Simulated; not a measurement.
# CoIr (P-6m2): Heisenberg exchange couplings, by script

A script is to give the Heisenberg exchange couplings; the system is CoIr (P-6m2).

Computed with an electronic-structure code, driven from Python. Level of theory: DFT PBEsol, plane waves, PAW.

### Step 1. Starting point

Symmetry: P-6m2, No. 187, hexagonal system. The conventional cell has a = 2.675 Å, b = 2.675 Å, c = 4.103 Å, α = 90.00°, β = 90.00°, γ = 120.00°. Co (site symmetry -6m2) is surrounded by 6 Ir at 2.57 Å and 6 Co at 2.67 Å. Ir (site symmetry -6m2) has 6 Co at 2.57 Å and 6 Ir at 2.67 Å as nearest neighbours.

The script holds or builds the structure itself.

### Step 2. The script

File coir.py:

```python
"""Pair couplings between the moments of CoIr."""

import warnings

import dft
import numpy as np

warnings.simplefilter("ignore", dft.DeckWarning)

crystal = (
    dft.Lattice.from_parameters(2.67464, 2.67464, 4.102521, alpha=90, beta=90, gamma=120)
    .space_group(187)
    .atom("Co", (0.0, 0.0, 0.0))
    .atom("Ir", (2 / 3, 1 / 3, 0.5))
    .moments(Co=2.5)
)

base = (
    crystal.calculation()
    .functional("pbesol")
    .kpoints(11, 11, 6, center="gamma")
    .occupations("cold", width=50 * dft.meV)
    .spin(dft.SpinTreatment.COLLINEAR)
    .eigenstates(nscf_kmesh=(8, 8, 5))
    .exchange_couplings(magnetic=["Co"])
)
couplings = base.run(threads=1, pin="off").exchange_couplings().to_plain()
for atom in couplings["atoms"]:
    print(atom["site"]["symbol"], atom["role"], "moment", round(atom["moment_mub"], 3), "muB")
shells = {}
for pair in couplings["pairs"]:
    key = (pair["site"], pair["partner"], round(float(np.linalg.norm(pair["displacement_ang"])), 2))
    shells.setdefault(key, []).append(1000 * pair["coupling_ev"])
print("site partner distance (A)  count  mean J (meV)")
for (i, j, d), values in sorted(shells.items(), key=lambda item: item[0][2])[:6]:
    print(f"{i:4d} {j:7d} {d:12.2f} {len(values):6d} {np.mean(values):13.3f}")
print("mean-field order:", couplings["mean_field_order"])
```

### Step 3. The input behind the calls

The engine receives this input:

```yaml
crystal:
  lattice:
    a: 2.67464
    b: 2.67464
    c: 4.102521
    alpha: 90.0
    beta: 90.0
    gamma: 120.0
  space_group: 187
  atoms:
    - { symbol: Co, position: [0.0, 0.0, 0.0] }
    - { symbol: Ir, position: [0.6666666666666666, 0.3333333333333333, 0.5] }
kpoints:
  mp_grid:
    grid: [11, 11, 6]
    shift: [0.0, 0.0, 0.0]
hamiltonian:
  xc: pbesol
magnetization:
  spin_polarized: true
  per_species:
    Co: 2.5
scf:
  occupations:
    method: cold
    width: 0.05
output:
  eigenstates:
    nscf_kmesh:
      grid: [8, 8, 5]
    exchange_couplings:
      magnetic:
        - { species: Co }
```

### Step 4. Running it

On the command line:

```console
$ python coir.py
```

Log:

```text
Co magnetic moment 1.609 muB
Ir relaxed moment 0.072 muB
site partner distance (A)  count  mean J (meV)
   0       0         2.67      6        17.028
   0       0         4.10      2        -5.527
   0       0         4.63      6         1.531
   0       0         4.90     12        -4.230
   0       0         5.35      6         0.218
   0       0         6.19     12         0.513
mean-field order: {'temperature_k': 1345.0236449792662, 'q_frac': [0.0, 0.0, 0.4]}
```

It took 46 s on 1 thread of Arm Neoverse V2, shared host; peak memory 0.91 GiB.

Lines on the test bed's own set-up are left out of the output.

### Step 5. What the engine kept of the run

The report of the run holds:

| item | value |
| --- | --- |
| SCF cycles in all | 22 |
| k-points solved | 64 |
| plane waves | 523 |
| bands | 23 |
| valence electrons | 34 |
| free energy (eV) | -16891.93751 |
| Fermi level (eV) | 22.072 |

### Step 6. Results

| quantity | value |
| --- | --- |
| free energy | -16891.9375 eV (-8445.9688 eV/atom) |
| gap on the mesh | none |
| moment, net / absolute | 1.61 / 1.73 μB per cell |

**Reading.** Filled and empty levels meet on the mesh: no gap at this level. Caveats:
- The mesh is modest for a metal, so energies can be off by several to tens of meV an atom and pressures by half a GPa or more; differences at equal mesh fare better.
- Spin-orbit coupling, which matters for elements this heavy, is left out.
- The structure comes from a database of computed cells and needn't be a stable or known phase.
- Couplings oscillate with the k-mesh and hold for small turns from this magnetic state; mean-field temperatures overestimate ordering, and where the couplings favour a wavevector other than zero the state started from isn't the stable order.
